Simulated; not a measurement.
**Si: normal modes and further scans**

Aim: for Si, compute the harmonic modes and freeze in mode 4 at growing amplitude.

Computed with an electronic-structure code (DFT r2SCAN, scalar-relativistic, plane waves, PAW, unless a step's input says otherwise).

2 further runs of the same task are left out: 2 set aside as unsound or not needed. Runs told in other sessions of the task aren't counted.

### 1 The system as given

Symmetry: I4_1/amd, No. 141, tetragonal system. Conventional cell: a = 4.802 Å, b = 4.802 Å, c = 2.645 Å, α = 90.00°, β = 90.00°, γ = 90.00°. Si (site symmetry -4m2) has 6 Si at 2.49 to 2.64 Å in its first shell of neighbours.

As a file:

```cif
data_structure
_symmetry_space_group_name_H-M 'I4_1/amd:1'
_symmetry_Int_Tables_number 141
_cell_length_a 4.8024
_cell_length_b 4.8024
_cell_length_c 2.6447
_cell_angle_alpha 90.000
_cell_angle_beta 90.000
_cell_angle_gamma 90.000
_cell_volume 61.00
loop_
_atom_site_label
_atom_site_type_symbol
_atom_site_symmetry_multiplicity
_atom_site_Wyckoff_symbol
_atom_site_fract_x
_atom_site_fract_y
_atom_site_fract_z
_atom_site_occupancy
Si1 Si 4 b 0.00000 0.50000 0.75000 1
```

It goes back to an entry of the Materials Project, which need not be the stable form.

It is the result of an earlier relaxation at this level (volume 15.25 Å³/atom; gap on the mesh: none (metal)).

### 2 The undisturbed cell

File input.yaml:

```yaml
crystal:
  lattice:
    - [-2.4012010073, 2.4012010073, 1.3223715888]
    - [2.4012010073, -2.4012010073, 1.3223715888]
    - [2.4012010073, 2.4012010073, -1.3223715888]
  atoms:
    - { symbol: Si, position: [0.25, 0.75, 0.5] }
    - { symbol: Si, position: [0.5, 0.5, 0.0] }
basis:
  ecutwfc: 500
kpoints:
  mp_grid: { grid: [26, 26, 26] }
hamiltonian:
  xc: r2scan
scf:
  occupations: { method: gaussian, width: 0.15 }
output:
  forces: true
  stress: true
  eigenvalues: true
  write_density: true
  write_potential: true
  elf: true
  volumetric_format: npy
```

Run with:

```sh
$ dft run input.yaml --threads 2 --pin off --max-ram 5120MiB --backend cpu --events-out ev --progress --plain --runs-dir out
```

Standard output (excerpt; [...] marks lines left out):

```text
Warning: RAYON_NUM_THREADS=2 ignored (pool sized by the plan → 2); use --threads N
[...]
Pseudopotentials: kind: paw
Pseudopotential: Si, paw, valence charge 4, recommended cutoff 500 eV (meta_gga), Si.paw
Functional definition: r2SCAN
[...]
Crystal: 2 atoms, lattice volume = 30.498 Å³
Basis set: ecut = 500 eV, 781 PW (Γ), exchange–correlation on 108×108×108 points (64 copies of the dense FFT grid, shifted against one another)
Bands: 8, of which v1, the nominal top of the filled ones, is band 4 counted from 1 (3 counted from 0)
Symmetry: 16 space group operations
Space group: I41/amd (ITA 141), of the structure as read, at distance tolerance 3.1e-5 Å
k-points: 1330 of 17576
[...]
SCF iter   1: F=—  HF=-1277.239788 eV  |F-HF|=—  |Δ(HF+E_count)|=         —  Δρ=4.24e-3  dr2=3.78e-3  dr2_τ=9.50e-3  ethr=1.77e-3  ⟨swp⟩=5.1  Hψ=87585  notcnv=0
[...]
SCF iter   6: F=-1277.284606 eV  HF=-1277.284606 eV  |F-HF|=5.87e-9  |Δ(HF+E_count)|=   1.04e-7  Δρ=4.56e-6  dr2=4.75e-9  dr2_τ=6.53e-11  ethr=3.56e-10  ⟨swp⟩=6.4  Hψ=59476  notcnv=0
[...]
SCF converged after 6 iterations
Free energy (F): -1277.284606 eV
[...]
E sigma→0 (E₀):  -1277.280848 eV
Entropy (-TS):   -0.007517 eV (-3.758 meV/atom)
Fermi energy:    9.691275 eV
[...]
--- Forces (eV/Å), atoms counted from 1 ---
  atom   1  Si     0.00000000     0.00000000     0.00000000
  atom   2  Si     0.00000000    -0.00000000    -0.00000000
[...]
--- Stress (GPa, compression-positive) ---
       -0.277803       0.000000       0.000000
        0.000000      -0.277803      -0.000000
        0.000000      -0.000000       0.325081
  P = ⅓ Tr σ = -0.0768 GPa (-0.768 kbar)
--- Band table (eV; the first three rows and the last of 1330) ---
  k-point 0: bands = ["-4.7973", "6.9616", "6.9616", "7.6586", "11.5739", "17.6392", "19.0865", "19.0865"]
[...]
```

It took 27 s on 2 threads of Arm Neoverse V2, shared host; peak memory 0.76 GiB.

Axes a, b and c in the maps are those of this run's conventional cell (a, b, c = 4.802, 4.802, 2.645 Å).

Density in a lattice plane of the grid's cell (edges 4.80 and 2.64 Å, at 0.000 of the third edge), which holds Si.

Ten even steps from ' ' (0.04 e/Å³) to '@' (0.46 e/Å³):
```
##****==--------==++**##%%##**++==--------==****
%%##**++==--------==****##****==--------==++**##
######**++==----====++******++====----==++**####
====**##**++++==++++**######**++++==++++**##**==
....==##%%##******####%%%%%%####******##%%##==..
    --##@@@@%%%%%%%%%%######%%%%%%%%%%@@@@##--  
..::++%%@@@@@@@@@@@@##++==++##@@@@@@@@@@@@%%++::
==++##@@@@@@@@@@@@%%++::..::++%%@@@@@@@@@@@@##++
####%%%%%%%%%%@@@@##--..  ..--##@@@@%%%%%%%%%%##
%%######******##%%##==::..::==##%%##******######
##****++====++++**##**======**##**++++====++****
****++====----==++**##########**++==----====++**
```
Columns run along the first of these edges and rows up along the second, over one cell in 24 and 12 even steps from the bottom left corner. Atoms in the plane (fractional): Si at (0.50, 0.25), Si at (0.00, 0.50).

ELF in the same plane.

Values, 6 rows by 12 columns:
```
0.71 0.64 0.44 0.27 0.38 0.63 0.73 0.63 0.38 0.27 0.44 0.64
0.33 0.38 0.60 0.56 0.55 0.67 0.73 0.67 0.55 0.56 0.60 0.38
0.68 0.35 0.78 0.84 0.81 0.68 0.55 0.68 0.81 0.84 0.78 0.35
0.33 0.53 0.84 0.87 0.83 0.41 0.42 0.41 0.83 0.87 0.84 0.53
0.71 0.71 0.70 0.72 0.69 0.31 0.42 0.31 0.69 0.72 0.70 0.71
0.71 0.61 0.41 0.37 0.52 0.56 0.55 0.56 0.52 0.37 0.41 0.61
```
Columns run along the first of these edges and rows up along the second, over one cell in 12 and 6 even steps from the bottom left corner. Atoms in the plane (fractional): Si at (0.50, 0.25), Si at (0.00, 0.50).

Both are smooth fields of the valence electrons: close to the nuclei they are not physical.

Outside the cores ELF peaks at 0.88 on the Si–Si line, 1.1 Å from Si.

Reference values: F = -1277.2846 eV; pressure -0.08 GPa; largest force 0.000 eV/Å; gap on the mesh none (metal).

### 3 Harmonic modes of this cell

Edit input.yaml of step 2 so:

```diff
@@ -17,8 +17,8 @@
 output:
-  forces: true
-  stress: true
   eigenvalues: true
-  write_density: true
-  write_potential: true
-  elf: true
-  volumetric_format: npy
+phonons:
+  method: fd
+  supercell: [1, 1, 1]
+  amplitude: 0.02
+  eigenvectors: true
+  dielectric: false
```

Run with:

```sh
$ dft run input.yaml --threads 2 --pin off --max-ram 5120MiB --backend cpu --events-out ev --progress --plain --runs-dir out
```

Standard output (excerpt; [...] marks lines left out):

```text
Warning: RAYON_NUM_THREADS=2 ignored (pool sized by the plan → 2); use --threads N
[...]
[... 3 set-up lines as earlier in the session ...]
[...]
Crystal: 2 atoms, lattice volume = 30.498 Å³
Basis set: ecut = 500 eV, 781 PW (Γ), exchange–correlation on 135×135×135 points (125 copies of the dense FFT grid, shifted against one another)
Bands: 8, of which v1, the nominal top of the filled ones, is band 4 counted from 1 (3 counted from 0)
[... 1 set-up line as earlier in the session ...]
k-points: 1330 of 17576
[...]
SCF iter   1: F=—  HF=-1277.239787 eV  |F-HF|=—  |Δ(HF+E_count)|=         —  Δρ=4.24e-3  dr2=3.78e-3  dr2_τ=9.50e-3  ethr=1.77e-3  ⟨swp⟩=5.1  Hψ=87585  notcnv=0
[...]
Symmetry: 2 space group operations
[...]
Fermi energy:    9.691288 eV
[...]
--- Forces (eV/Å), atoms counted from 1 ---
  atom   1  Si     0.00000000     0.00000000     0.00000000
  atom   2  Si    -0.00000000    -0.00000000    -0.00000000
[...]
--- Band table (eV; the first three rows and the last of 1330) ---
  k-point 0: bands = ["-4.7972", "6.9616", "6.9616", "7.6586", "11.5740", "17.6392", "19.0865", "19.0865"]
[...]
--- Phonons: 2 displaced members + reference (amplitude 0.02 Å, Σ member SCF iterations 11) ---
  symmetry images taken by strict's conditions (phonons.symmetry_images: auto; settled by no image being taken that strict refuses)
  ASR residual: 6.874e-6 → 0.000e0 eV/Å²; symmetrization residual: 2.665e-15 eV/Å²
  largest component of a force at the reference: 2.8e-17 eV/Å
  ASR residual per site (eV/Å²): 6.87e-6 6.87e-6
  Γ frequencies (cm⁻¹): 0.00 0.00 0.00 121.08 312.37 312.37
  density of states and harmonic sums: on the 26×26×18 q-mesh, interpolated from the force constants of a 1×1×1 supercell (no non-analytic term)
  largest difference from the sums on the solved wave vectors: F 5.14e-1 eV, S 7.73e-4 and C_V 2.58e-4 eV/K
[...]
```

Wall time 3 min (2 threads of Arm Neoverse V2, shared host); peak memory 2.6 GiB.

The modes, lowest first (cm⁻¹, without the LO–TO term): 1: 0, 2: 0, 3: 0, 4: 121, 5: 312, 6: 312. Three modes near zero are the rigid translations.

### 4 The scan: freezing in a mode

Mode 4 of the phonon run on this cell, counted from the lowest, is frozen in: each atom moves by x times its row below, so x is the largest displacement.

```
atom     ux     uy      uz
 Si1  0.000  0.000   1.000
 Si2  0.000  0.000  -1.000
```

### 5 At x = -0.300 Å

File input.yaml:

```yaml
crystal:
  lattice:
    - [-2.4012010073, 2.4012010073, 1.3223715888]
    - [2.4012010073, -2.4012010073, 1.3223715888]
    - [2.4012010073, 2.4012010073, -1.3223715888]
  atoms:
    - { symbol: Si, position: [0.1365674359, 0.6365674359, 0.5] }
    - { symbol: Si, position: [0.6134325641, 0.6134325641, 0.0] }
basis:
  ecutwfc: 500
kpoints:
  mp_grid: { grid: [26, 26, 26] }
hamiltonian:
  xc: r2scan
scf:
  occupations: { method: gaussian, width: 0.15 }
output:
  forces: true
  stress: true
  eigenvalues: true
```

Run with:

```sh
$ dft run input.yaml --threads 2 --pin off --max-ram 5120MiB --backend cpu --events-out ev --progress --plain --runs-dir out
```

Standard output (excerpt; [...] marks lines left out):

```text
Warning: RAYON_NUM_THREADS=2 ignored (pool sized by the plan → 2); use --threads N
[...]
[... 3 set-up lines as earlier in the session ...]
[...]
Crystal: 2 atoms, lattice volume = 30.498 Å³
Basis set: ecut = 500 eV, 781 PW (Γ), exchange–correlation on 108×108×108 points (64 copies of the dense FFT grid, shifted against one another)
Bands: 8, of which v1, the nominal top of the filled ones, is band 4 counted from 1 (3 counted from 0)
Symmetry: 8 space group operations
Space group: Imma (ITA 74), of the structure as read, at distance tolerance 3.1e-5 Å
k-points: 2471 of 17576
[...]
SCF iter   1: F=—  HF=-1277.164027 eV  |F-HF|=—  |Δ(HF+E_count)|=         —  Δρ=4.61e-3  dr2=4.71e-3  dr2_τ=9.41e-3  ethr=1.77e-3  ⟨swp⟩=5.1  Hψ=160697  notcnv=0
[...]
SCF iter   6: F=-1277.211757 eV  HF=-1277.211757 eV  |F-HF|=5.80e-9  |Δ(HF+E_count)|=   1.76e-6  Δρ=3.71e-6  dr2=3.69e-9  dr2_τ=3.43e-11  ethr=1.25e-9  ⟨swp⟩=6.4  Hψ=109832  notcnv=0
[...]
SCF converged after 6 iterations
Free energy (F): -1277.211757 eV
[...]
E sigma→0 (E₀):  -1277.207806 eV
Entropy (-TS):   -0.007902 eV (-3.951 meV/atom)
Fermi energy:    9.767733 eV
[...]
--- Forces (eV/Å), atoms counted from 1 ---
  atom   1  Si     0.00000000     0.00000000     0.05357817
  atom   2  Si    -0.00000000     0.00000000    -0.05357817
[...]
--- Stress (GPa, compression-positive) ---
       -6.103641       0.000000       0.000000
        0.000000       7.552258      -0.000000
        0.000000      -0.000000      -3.711402
  P = ⅓ Tr σ = -0.7543 GPa (-7.543 kbar)
--- Band table (eV; the first three rows and the last of 2471) ---
  k-point 0: bands = ["-4.8059", "6.7696", "7.1622", "7.6605", "11.5497", "17.9756", "18.6191", "19.7544"]
[...]
```

It took 37 s on 2 threads of Arm Neoverse V2, shared host; peak memory 1.1 GiB.

### 6 x = 0.225 Å

Edit input.yaml of step 5 so:

```diff
@@ -6,4 +6,4 @@
   atoms:
-    - { symbol: Si, position: [0.1365674359, 0.6365674359, 0.5] }
-    - { symbol: Si, position: [0.6134325641, 0.6134325641, 0.0] }
+    - { symbol: Si, position: [0.3350744231, 0.8350744231, 0.5] }
+    - { symbol: Si, position: [0.4149255769, 0.4149255769, 0.0] }
 basis:
```

Run with:

```sh
$ dft run input.yaml --threads 2 --pin off --max-ram 5120MiB --backend cpu --events-out ev --progress --plain --runs-dir out
```

Standard output (excerpt; [...] marks lines left out):

```text
Warning: RAYON_NUM_THREADS=2 ignored (pool sized by the plan → 2); use --threads N
[...]
[... 3 set-up lines as earlier in the session ...]
[...]
Crystal: 2 atoms, lattice volume = 30.498 Å³
Basis set: ecut = 500 eV, 781 PW (Γ), exchange–correlation on 108×108×108 points (64 copies of the dense FFT grid, shifted against one another)
Bands: 8, of which v1, the nominal top of the filled ones, is band 4 counted from 1 (3 counted from 0)
[... 2 set-up lines as earlier in the session ...]
k-points: 2471 of 17576
[...]
SCF iter   1: F=—  HF=-1277.181020 eV  |F-HF|=—  |Δ(HF+E_count)|=         —  Δρ=4.54e-3  dr2=4.52e-3  dr2_τ=9.43e-3  ethr=1.77e-3  ⟨swp⟩=5.1  Hψ=161864  notcnv=0
[...]
SCF iter   6: F=-1277.228386 eV  HF=-1277.228386 eV  |F-HF|=4.08e-9  |Δ(HF+E_count)|=   1.53e-6  Δρ=2.96e-6  dr2=2.13e-9  dr2_τ=2.37e-11  ethr=1.25e-9  ⟨swp⟩=6.3  Hψ=109465  notcnv=0
[...]
SCF converged after 6 iterations
Free energy (F): -1277.228386 eV
[...]
E sigma→0 (E₀):  -1277.224447 eV
Entropy (-TS):   -0.007877 eV (-3.939 meV/atom)
Fermi energy:    9.743925 eV
[...]
--- Forces (eV/Å), atoms counted from 1 ---
  atom   1  Si     0.00000000     0.00000000    -0.15730910
  atom   2  Si    -0.00000000     0.00000000     0.15730910
[...]
--- Stress (GPa, compression-positive) ---
        6.792533       0.000000       0.000000
        0.000000      -5.780536      -0.000000
        0.000000      -0.000000      -2.727425
  P = ⅓ Tr σ = -0.5718 GPa (-5.718 kbar)
--- Band table (eV; the first three rows and the last of 2471) ---
  k-point 0: bands = ["-4.8037", "6.7905", "7.1400", "7.6597", "11.5557", "17.8896", "18.6658", "19.7309"]
[...]
```

Run time: 37 s. Hardware: 2 threads of Arm Neoverse V2, shared host; peak memory 1.1 GiB.

(Continued in part 2 of 2.)
